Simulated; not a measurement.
**LaRh3B2 (LaB2Rh3-type): from the first guess to the electronic structure**

Task: find the zero-pressure cell of LaRh3B2 (LaB2Rh3-type) and describe its electrons.

Method: DFT r²SCAN, scalar-relativistic, plane waves, PAW (the target; the first runs use scalar-relativistic PBE).

3 further runs of the same task are left out: 1 for a known fault of the program, 1 that didn't finish, 1 set aside as unsound or not needed. Runs told in other sessions of the task aren't counted.

## (1) Starting point

It takes space group P6/mmm (No. 191, hexagonal). Conventional cell: a = 5.501 Å, b = 5.501 Å, c = 3.151 Å, α = 90.00°, β = 90.00°, γ = 120.00°. La (site symmetry 6/mmm) has 2 La at 3.15 Å and 12 Rh at 3.17 Å and 6 B at 3.18 Å in its first shell of neighbours. B (site symmetry -6m2) is surrounded by 6 Rh at 2.24 Å and 3 La at 3.18 Å. Around Rh (site symmetry mmm) lie 4 B at 2.24 Å.

Structure file:

```cif
data_structure
_symmetry_space_group_name_H-M 'P6/mmm'
_symmetry_Int_Tables_number 191
_cell_length_a 5.5012
_cell_length_b 5.5012
_cell_length_c 3.1514
_cell_angle_alpha 90.000
_cell_angle_beta 90.000
_cell_angle_gamma 120.000
_cell_volume 82.60
loop_
_atom_site_label
_atom_site_type_symbol
_atom_site_symmetry_multiplicity
_atom_site_Wyckoff_symbol
_atom_site_fract_x
_atom_site_fract_y
_atom_site_fract_z
_atom_site_occupancy
La1 La 1 a 0.00000 0.00000 0.00000 1
B1 B 2 c 0.33333 0.66667 0.00000 1
Rh1 Rh 3 g 0.50000 0.00000 0.50000 1
```

## (2) Relaxing cell and atoms (PBE, 4×4×6 mesh)

Contents of input.yaml:

```yaml
crystal:
  lattice:
    - [5.5012172585, 0.0, 0.0]
    - [-2.7506086293, 4.7641938976, 0.0]
    - [0.0, 0.0, 3.1514352926]
  atoms:
    - { symbol: La, position: [0.0, 0.0, 0.0] }
    - { symbol: B, position: [0.3333333333, 0.6666666667, 0.0] }
    - { symbol: B, position: [0.6666666667, 0.3333333333, 0.0] }
    - { symbol: Rh, position: [0.5, 0.0, 0.5] }
    - { symbol: Rh, position: [0.5, 0.5, 0.5] }
    - { symbol: Rh, position: [0.0, 0.5, 0.5] }
basis:
  ecutwfc: 420
  ecutrho_ratio: 4
kpoints:
  mp_grid: { grid: [4, 4, 6] }
hamiltonian:
  xc: pbe
scf:
  occupations: { method: gaussian, width: 0.05 }
output:
  forces: true
  stress: true
  eigenvalues: true
relax:
  f_tol: 0.03
  max_steps: 60
  cell: { stress_tol: 0.3 }
```

On the command line:

```sh
dft run input.yaml --threads 4 --pin off --max-ram 7168MiB --backend cpu --events-out ev --progress --plain --runs-dir out
```

The log of the run (excerpt; [...] marks lines left out):

```text
Warning: RAYON_NUM_THREADS=4 ignored (pool sized by the plan → 4); use --threads N
[...]
Pseudopotentials: kind: paw
Pseudopotential: La, paw, valence charge 11, recommended cutoff 420 eV (normal), La.paw
Pseudopotential: B, paw, valence charge 3, recommended cutoff 420 eV (normal), B.paw
Pseudopotential: Rh, paw, valence charge 17, recommended cutoff 420 eV (normal), Rh.paw
Functional definition: PBE
[...]
Crystal: 6 atoms, lattice volume = 82.596 Å³
Basis set: ecut = 420 eV, 1601 PW (Γ), exchange–correlation on 80×80×48 points (8 copies of the dense FFT grid, shifted against one another)
Bands: 41, of which v1, the nominal top of the filled ones, is band 34 counted from 1 (33 counted from 0)
Symmetry: 24 space group operations
[...]
--- Band table (eV; the first three rows and the last of 16) ---
[...]
--- Relaxed structure (4 steps of the walk, 4 accepted, 1 SCFs on fresh bases) ---
  F+E_penalty+E_count = -25774.61120909 eV   max|allowed force component| = 9.252e-17 eV/Å   (the final SCF, on the basis selected at the relaxed cell)
  cell:  # Å, volume = 82.9290 Å³
    - [5.481454564069541, 2.876390027017624e-11, 0.0]
    - [-2.74072728205968, 4.747078902159996, 0.0]
    - [0.0, 0.0, 3.1870143682989505]
  atoms:
    - { symbol: La, position: [-1.7267786403550045e-34, 6.597151041176488e-35, 0.0] }
    - { symbol: B, position: [0.33333333333333326, 0.6666666666666667, 0.0] }
    - { symbol: B, position: [0.6666666666666667, 0.33333333333333337, 0.0] }
    - { symbol: Rh, position: [0.5, 0.0, 0.5] }
    - { symbol: Rh, position: [0.49999999999999994, 0.5000000000000001, 0.5] }
    - { symbol: Rh, position: [0.0, 0.5000000000000001, 0.5] }
```

It took 7.6 s on 4 threads of Arm Neoverse V1, shared host; peak memory 0.46 GiB.

Relaxation path:

```csv
step,energy from step 1 (meV/atom),largest force component (eV/Å),pressure (GPa),volume (Å³/atom)
1,0.0,0.000,0.61,13.766
2,-1.1,0.000,0.79,13.769
3,-1.2,0.000,-0.39,13.848
4,-1.3,0.000,-0.01,13.821
5,-1.3,0.000,-0.01,13.821
```

Step 1 is the start. Step 5 repeats the geometry before it on a plane-wave basis chosen anew for the final cell, which leaves the energy as it was. The run keeps the 24 symmetry operations that it found, so it can't reach a distortion that breaks them.

Result: volume 13.821 Å³/atom, pressure -0.01 GPa, no gap.

## (3) First run at r²SCAN

Contents of input.yaml:

```yaml
crystal:
  lattice:
    - [5.4814545641, 0.0, 0.0]
    - [-2.7407272821, 4.7470789022, 0.0]
    - [0.0, 0.0, 3.1870143683]
  atoms:
    - { symbol: La, position: [0.0, 0.0, 0.0] }
    - { symbol: B, position: [0.3333333333, 0.6666666667, 0.0] }
    - { symbol: B, position: [0.6666666667, 0.3333333333, 0.0] }
    - { symbol: Rh, position: [0.5, 0.0, 0.5] }
    - { symbol: Rh, position: [0.5, 0.5, 0.5] }
    - { symbol: Rh, position: [0.0, 0.5, 0.5] }
basis:
  ecutwfc: 500
  ecutrho_ratio: 4
kpoints:
  mp_grid: { grid: [6, 6, 10] }
hamiltonian:
  xc: r2scan
scf:
  occupations: { method: gaussian, width: 0.05 }
output:
  forces: true
  stress: true
  eigenvalues: true
relax:
  f_tol: 0.02
  max_steps: 40
  cell: { stress_tol: 0.2, fix: [volume] }
```

On the command line:

```sh
dft run input.yaml --threads 4 --pin off --max-ram 7168MiB --backend cpu --events-out ev --progress --plain --runs-dir out
```

The log of the run:

```text
Warning: RAYON_NUM_THREADS=4 ignored (pool sized by the plan → 4); use --threads N
Engine: dft, aarch64-unknown-linux-gnu
[... 1 set-up line as earlier in the session ...]
Pseudopotential: La, paw, valence charge 11, recommended cutoff 500 eV (meta_gga), La.paw
Pseudopotential: B, paw, valence charge 3, recommended cutoff 500 eV (meta_gga), B.paw
Pseudopotential: Rh, paw, valence charge 17, recommended cutoff 500 eV (meta_gga), Rh.paw
Functional definition: r2SCAN
  parameter k0 = 0.174
  parameter k1 = 0.065
  parameter a1 = 4.9479
  exchange = r2scan_x(k0 = k0, k1 = k1, a1 = a1)
  correlation = r2scan_c
Crystal: 6 atoms, lattice volume = 82.929 Å³
Basis set: ecut = 500 eV, 2099 PW (Γ), exchange–correlation on 160×160×96 points (64 copies of the dense FFT grid, shifted against one another)
Bands: 41, of which v1, the nominal top of the filled ones, is band 34 counted from 1 (33 counted from 0)
[... 1 set-up line as earlier in the session ...]
Space group: P6/mmm (ITA 191), of the structure as read, at distance tolerance 4.4e-5 Å
k-points: 42 of 360
Non-local potential: La, projectors of the file, l = 0: 3, l = 1: 2, l = 2: 2, l = 3: 3
Non-local potential: B, projectors of the file, l = 0: 2, l = 1: 2, l = 2: 1
Non-local potential: Rh, projectors of the file, l = 0: 3, l = 1: 2, l = 2: 2, l = 3: 1
PAW form: soft (Blöchl's): semilocal exchange-correlation on the pseudo side does not see the compensation charge
PAW frozen core: La, regenerated for the run's functional (the file was generated under x = pbe(κ = 0.804, μ = 0.2195149727645171), c = pbe(β = 0.06672455060314922))
PAW frozen core: B, regenerated for the run's functional (the file was generated under x = pbe(κ = 0.804, μ = 0.2195149727645171), c = pbe(β = 0.06672455060314922))
PAW frozen core: Rh, regenerated for the run's functional (the file was generated under x = pbe(κ = 0.804, μ = 0.2195149727645171), c = pbe(β = 0.06672455060314922))
PAW one-centre angular grid: La, 974 points (default); XC on 160 Gauss nodes
PAW one-centre angular grid: B, 302 points (default); XC on 160 Gauss nodes
PAW one-centre angular grid: Rh, 590 points (default); XC on 160 Gauss nodes
Initial density: superposition of atomic densities (neutral atoms: chi_scale 0, normalization atom), corrected by the library's trained network
Initial wavefunctions: pseudopotential atomic-orbital guess
Functional: x = r2scan, c = r2scan; τ floored in thin density (d = 2e-4 eV/Å³)
SCF iter   1: F=—  HF=-25827.875681 eV  |F-HF|=—  |Δ(HF+E_count)|=         —  Δρ=1.51e-2  dr2=3.76e-1  dr2_τ=1.62e-1  ethr=1.77e-3  ⟨swp⟩=5.3  Hψ=6245  notcnv=0  defer=2
preconditioner: auto → Resta (q_TF=auto, 2.640 Å⁻¹)  ε∞=12.2  [insulator: Δε(μ)=0.071 eV  Ē_g=7.891 eV  σ=0.050 eV  W_gap=0.65  n_scr=26 (ndim 8)  ℏωp=26.4 eV  f_vac=0.000  D(μ)=0.85/eV (n_scr^D=6)  ε∞_Penn≈12.2]
SCF iter   2: F=—  HF=-25827.953551 eV  |F-HF|=—  |Δ(HF+E_count)|=   7.79e-2  Δρ=7.06e-3  dr2=4.42e-2  dr2_τ=1.02e-2  ethr=5.53e-4  ⟨swp⟩=3.0  Hψ=3214  notcnv=0  defer=88
SCF iter   3: F=—  HF=-25827.951478 eV  |F-HF|=—  |Δ(HF+E_count)|=   2.07e-3  Δρ=3.14e-3  dr2=1.32e-2  dr2_τ=2.62e-4  ethr=6.50e-5  ⟨swp⟩=3.5  Hψ=2782  notcnv=0  defer=88
SCF iter   4: F=—  HF=-25827.950195 eV  |F-HF|=—  |Δ(HF+E_count)|=   1.28e-3  Δρ=8.04e-4  dr2=3.66e-4  dr2_τ=3.08e-5  ethr=1.93e-5  ⟨swp⟩=2.7  Hψ=2762  notcnv=0  defer=88
SCF iter   5: F=—  HF=-25827.950311 eV  |F-HF|=—  |Δ(HF+E_count)|=   1.17e-4  Δρ=3.30e-4  dr2=2.44e-4  dr2_τ=5.95e-6  ethr=5.38e-7  ⟨swp⟩=2.0  Hψ=2751  notcnv=0  defer=88
SCF iter   6: F=—  HF=-25827.950291 eV  |F-HF|=—  |Δ(HF+E_count)|=   2.06e-5  Δρ=7.43e-5  dr2=5.98e-6  dr2_τ=2.53e-7  ethr=3.59e-7  ⟨swp⟩=2.0  Hψ=2067  notcnv=0  defer=88
SCF iter   7: F=—  HF=-25827.950297 eV  |F-HF|=—  |Δ(HF+E_count)|=   6.52e-6  Δρ=2.46e-5  dr2=8.99e-7  dr2_τ=3.80e-8  ethr=8.79e-9  ⟨swp⟩=2.0  Hψ=2592  notcnv=0  defer=88
SCF iter   8: F=-25827.950297 eV  HF=-25827.950297 eV  |F-HF|=5.98e-8  |Δ(HF+E_count)|=   5.79e-8  Δρ=6.65e-6  dr2=8.51e-8  dr2_τ=7.89e-10  ethr=1.47e-10  ⟨swp⟩=8.6  Hψ=7747  notcnv=0
SCF 1 converged in 8 iterations: F = -25827.950297 eV  dr2 = 8.51e-8
relax step   1: F+E_penalty+E_count = -25827.95029725 eV  Δ(F+E_penalty+E_count) = +0.000e0 eV  max|allowed force component| = 1.419e-16 eV/Å  Δτ_max = 0.0000 Å  P = -2.551 GPa  Ω = 82.929 Å³  fix = [volume]  reactions: volume -2.551 GPa  (8 SCF iters, dr2 threshold 1.00e-7 eV, accepted)
Basis set: ecut = 500 eV, 2105 PW (Γ), exchange–correlation on 160×160×96 points (64 copies of the dense FFT grid, shifted against one another)
Initial density: handed on by an earlier stage of this run
Initial wavefunctions: those handed on with the density
iter 1 solved again at ethr=2.09e-6 eV; its pass at ethr=3.10e-3 eV (dr2=1.42e-3 eV) is discarded
SCF iter   1: F=—  HF=-25827.947303 eV  |F-HF|=—  |Δ(HF+E_count)|=         —  Δρ=9.98e-4  dr2=1.30e-3  dr2_τ=5.40e-3  ethr=2.09e-6  ⟨swp⟩=2.0  Hψ=9936  notcnv=0
preconditioner: auto → Resta (q_TF=auto, 2.640 Å⁻¹)  ε∞=13.0  [insulator: Δε(μ)=0.117 eV  Ē_g=7.637 eV  σ=0.050 eV  W_gap=0.77  n_scr=26 (ndim 8)  ℏωp=26.4 eV  f_vac=0.000  D(μ)=1.86/eV (n_scr^D=8)  ε∞_Penn≈13.0]
SCF iter   2: F=—  HF=-25827.951857 eV  |F-HF|=—  |Δ(HF+E_count)|=   4.55e-3  Δρ=5.39e-4  dr2=1.42e-4  dr2_τ=2.63e-5  ethr=1.92e-6  ⟨swp⟩=2.0  Hψ=2916  notcnv=0
SCF iter   3: F=—  HF=-25827.951871 eV  |F-HF|=—  |Δ(HF+E_count)|=   1.46e-5  Δρ=2.80e-4  dr2=5.34e-5  dr2_τ=2.71e-6  ethr=2.09e-7  ⟨swp⟩=1.0  Hψ=1722  notcnv=0
SCF iter   4: F=—  HF=-25827.951875 eV  |F-HF|=—  |Δ(HF+E_count)|=   3.77e-6  Δρ=5.81e-5  dr2=1.69e-6  dr2_τ=1.35e-7  ethr=7.86e-8  ⟨swp⟩=2.0  Hψ=2612  notcnv=0
SCF iter   5: F=-25827.951875 eV  HF=-25827.951875 eV  |F-HF|=1.62e-7  |Δ(HF+E_count)|=   2.93e-7  Δρ=2.19e-5  dr2=5.05e-7  dr2_τ=3.59e-8  ethr=8.82e-10  ⟨swp⟩=5.7  Hψ=7326  notcnv=0
SCF 2 converged in 5 iterations: F = -25827.951875 eV  dr2 = 5.05e-7
relax step   2: F+E_penalty+E_count = -25827.95187512 eV  Δ(F+E_penalty+E_count) = -1.578e-3 eV  max|allowed force component| = 1.342e-16 eV/Å  Δτ_max = 0.0000 Å  P = -2.656 GPa  Ω = 82.929 Å³  energy of the carried Pulay correction = -6.135e-6 eV  fix = [volume]  reactions: volume -2.656 GPa  (5 SCF iters, dr2 threshold 6.00e-7 eV, accepted)
Basis set: ecut = 500 eV, 2105 PW (Γ), exchange–correlation on 180×180×96 points (64 copies of the dense FFT grid, shifted against one another)
Initial wavefunctions: pseudopotential atomic-orbital guess (no wavefunctions were taken with the density)
iter 1 solved again at ethr=3.87e-7 eV; its pass at ethr=3.10e-3 eV (dr2=2.63e-4 eV) is discarded
SCF iter   1: F=—  HF=-25827.951214 eV  |F-HF|=—  |Δ(HF+E_count)|=         —  Δρ=3.47e-4  dr2=1.99e-6  dr2_τ=1.44e-7  ethr=3.87e-7  ⟨swp⟩=3.0  Hψ=10074  notcnv=0
preconditioner: auto → Resta (q_TF=auto, 2.640 Å⁻¹)  ε∞=12.9  [insulator: Δε(μ)=0.120 eV  Ē_g=7.645 eV  σ=0.050 eV  W_gap=0.79  n_scr=26 (ndim 8)  ℏωp=26.4 eV  f_vac=0.000  D(μ)=1.87/eV (n_scr^D=8)  ε∞_Penn≈12.9]
SCF iter   2: F=—  HF=-25827.951699 eV  |F-HF|=—  |Δ(HF+E_count)|=   4.85e-4  Δρ=1.76e-4  dr2=5.87e-7  dr2_τ=7.56e-6  ethr=2.93e-9  ⟨swp⟩=2.0  Hψ=3033  notcnv=0
SCF iter   3: F=—  HF=-25827.951890 eV  |F-HF|=—  |Δ(HF+E_count)|=   1.91e-4  Δρ=5.73e-6  dr2=2.43e-8  dr2_τ=2.26e-9  ethr=8.64e-10  ⟨swp⟩=2.0  Hψ=2656  notcnv=0
SCF iter   4: F=—  HF=-25827.951890 eV  |F-HF|=—  |Δ(HF+E_count)|=   2.37e-8  Δρ=4.09e-6  dr2=2.18e-8  dr2_τ=1.59e-9  ethr=3.57e-11  ⟨swp⟩=2.0  Hψ=2642  notcnv=0
SCF iter   5: F=-25827.951890 eV  HF=-25827.951890 eV  |F-HF|=6.91e-10  |Δ(HF+E_count)|=   1.23e-9  Δρ=1.05e-6  dr2=8.63e-10  dr2_τ=9.78e-11  ethr=1.41e-12  ⟨swp⟩=3.8  Hψ=7348  notcnv=0
SCF 3 converged in 5 iterations: F = -25827.951890 eV  dr2 = 8.63e-10
relax step   3: F+E_penalty+E_count = -25827.95188991 eV  Δ(F+E_penalty+E_count) = -1.480e-5 eV  max|allowed force component| = 8.789e-17 eV/Å  Δτ_max = 0.0000 Å  P = -2.655 GPa  Ω = 82.929 Å³  fix = [volume]  reactions: volume -2.655 GPa  stress off target by 7.04e-2 GPa on what of the cell is left free  SCF on the basis re-selected at this cell (its energy is not comparable with the rows above)  (5 SCF iters)
basis re-selected at this cell: Δ(F+E_penalty+E_count) = -1.480e-5 eV, ΔP = +0.001 GPa vs the last step (what re-selecting the basis moved, of the pressure what is left beyond the Pulay correction that the steps carried, after the strain that the cell walked since its last selection, with what the two solves' SCF thresholds leave and, on support functions, any second-order correction that the steps lacked; it is no measure of the basis error at this ecutwfc). The dense FFT grid was sized anew with the basis: this SCF ran on 45×45×24 points, the steps before it on 40×40×24, so part of this shift can come from that change (see relax.cell in the input reference). This SCF's stress stands 7.04e-2 GPa from its target on what of the cell is left free (relax.cell.stress_tol is 2.00e-1 GPa) and its largest allowed force component is 8.79e-17 eV/Å (relax.f_tol is 2.00e-2 eV/Å): within both
SCF converged after 5 iterations
Free energy (F): -25827.951890 eV
Harris-Foulkes:  -25827.951890 eV  (|F-HF|=6.91e-10)
Internal energy: -25827.949558 eV  (E = F + TS)
E sigma→0 (E₀):  -25827.950724 eV
Entropy (-TS):   -0.002332 eV (-0.389 meV/atom)
Fermi energy:    17.845502 eV
--- Per-component energies (eV) ---
  E_band       = -435.790547
  E_kinetic    = 2008.096255
  E_local      = -6507.476959  (includes V_loc(G=0)·N_el)
  E_nonlocal   = 1182.342954
  E_hartree    = 2443.805073
  E_xc         = -847.105097
  E_vxc        = -1188.983205  (∫ρ·V_xc dr)
  E_paw        = -16411.270467  (= ΣΔE_a)
  E_vpaw       = -894.079744  (= ΣTr[D̂ρ^β])
  E_aug_tail   = 0.001913  (compensation charges beyond the density's cutoff)
  E_vtau       = 76.699740  (kinetic-family band-sum trace: ∫τ·v_τ [+ j·A + Jᵃ·Aᵃ] dr)
  E_ewald      = -7695.264979
  E_core_change = -1.078250  (= ΣΔE_core)
  E_smearing   = -0.002332  (= −TS)
  E_closure    = -0.000000  (closes the sum)
  Σ components = -25827.951890   (vs F -25827.951890, Δ=0.00e0)
--- Forces (eV/Å), atoms counted from 1 ---
  atom   1  La    -0.00000000     0.00000000     0.00000000
  atom   2  B     -0.00000000     0.00000000    -0.00000000
  atom   3  B      0.00000000     0.00000000     0.00000000
  atom   4  Rh     0.00000000     0.00000000     0.00000000
  atom   5  Rh     0.00000000     0.00000000     0.00000000
  atom   6  Rh    -0.00000000     0.00000000     0.00000000
  max |Σ_I F_I| component: 3.70e-17 eV/Å
--- Stress (GPa, compression-positive) ---
       -2.690550      -0.000000      -0.000000
        0.000000      -2.690550      -0.000000
       -0.000000       0.000000      -2.585022
  P = ⅓ Tr σ = -2.6554 GPa (-26.554 kbar)
--- Band table (eV; the first three rows and the last of 42) ---
  k-point 0: bands = ["-63.0219", "-62.9732", "-62.9732", "-30.5493", "-30.2021", "-30.2021", "-30.1095", "-30.0526", "-30.0526", "-29.9195", "-29.9195", "-29.8117", "-15.6912", "0.9788", "0.9788", "2.1548", "7.1007", "11.4089", "11.5233", "11.5233", "12.1318", "12.6324", "13.4206", "13.7820", "13.7820", "14.9969", "14.9969", "16.0564", "16.0564", "16.6592", "16.6592", "16.8178", "17.9363", "17.9363", "18.4291", "18.7172", "19.1707", "20.0930", "20.0930", "20.1839", "20.1839"]
  k-point 1: bands = ["-63.0214", "-62.9727", "-62.9727", "-30.5483", "-30.2012", "-30.2012", "-30.1178", "-30.0602", "-30.0602", "-29.9188", "-29.9188", "-29.8111", "-15.6535", "1.0103", "1.0103", "1.8332", "7.2662", "10.7300", "11.7041", "11.7041", "12.5899", "12.8990", "13.6344", "13.8576", "13.8576", "14.6886", "14.6886", "16.0837", "16.0837", "16.4596", "16.4596", "16.7212", "18.3253", "18.3253", "18.4323", "18.8851", "19.1175", "19.9913", "19.9913", "20.1762", "20.1762"]
  k-point 2: bands = ["-63.0202", "-62.9715", "-62.9715", "-30.5457", "-30.1989", "-30.1989", "-30.1395", "-30.0801", "-30.0801", "-29.9171", "-29.9171", "-29.8097", "-15.5526", "1.0686", "1.0941", "1.0941", "7.7436", "9.9327", "12.2048", "12.2048", "12.4188", "13.9433", "14.0715", "14.0715", "14.0723", "14.0881", "14.0881", "16.1563", "16.1563", "16.1756", "16.1756", "16.4841", "18.3452", "18.4406", "18.4503", "18.4503", "19.6563", "19.6563", "19.9191", "20.4678", "20.4678"]
  k-point 41: bands = ["-62.9927", "-62.9927", "-62.9684", "-30.3457", "-30.3457", "-30.1638", "-30.1638", "-30.1348", "-30.1320", "-29.9727", "-29.8822", "-29.8822", "-15.2746", "-0.5372", "1.3464", "1.3464", "9.6186", "9.6186", "12.1130", "12.1130", "12.9247", "13.7144", "13.7144", "13.9024", "14.0935", "14.0935", "14.2595", "16.0970", "16.0970", "16.3203", "16.3886", "16.3886", "17.2533", "17.3752", "17.3752", "17.9437", "19.8734", "20.4377", "20.4377", "20.9333", "21.2859"]
--- Relaxed structure (2 steps of the walk, 2 accepted, 1 SCFs on fresh bases) ---
  F+E_penalty+E_count = -25827.95188991 eV   max|allowed force component| = 8.789e-17 eV/Å   (the final SCF, on the basis selected at the relaxed cell)
  cell:  # Å, volume = 82.9290 Å³
    - [5.497222058776112, 2.8950508170926553e-11, -2.909212231933141e-19]
    - [-2.748611029413128, 4.76073395312983, 1.454606115979836e-19]
    - [-1.6914673058369302e-19, -1.8766983849544972e-34, 3.168758178318381]
  atoms:
    - { symbol: La, position: [-1.8056745061627892e-36, 1.4932324282973964e-35, 1.67862606905325e-36] }
    - { symbol: B, position: [0.3333333333333333, 0.6666666666666669, 1.833724022291475e-36] }
    - { symbol: B, position: [0.6666666666666669, 0.33333333333333337, -6.018531076210112e-36] }
    - { symbol: Rh, position: [0.5000000000000001, 8.077000304485071e-28, 0.5] }
    - { symbol: Rh, position: [0.5000000000000001, 0.5000000000000002, 0.5] }
    - { symbol: Rh, position: [-5.5495766485219315e-17, 0.5000000000000001, 0.5] }
```

Run time: 19 s. Hardware: 4 threads of Arm Neoverse V1, shared host; peak memory 0.73 GiB.

How the relaxation went:

```csv
step,energy from step 1 (meV/atom),largest force component (eV/Å),pressure (GPa),volume (Å³/atom)
1,0.0,0.000,-2.55,13.821
2,-0.3,0.000,-2.66,13.821
3,-0.3,0.000,-2.66,13.821
```

Step 1 is the start. Step 3 repeats the geometry before it on a plane-wave basis chosen anew for the final cell, which leaves the energy as it was.

Read off: volume 13.821 Å³/atom, pressure -2.66 GPa, a metal on this mesh.

(Part 1 of 3 ends here.)
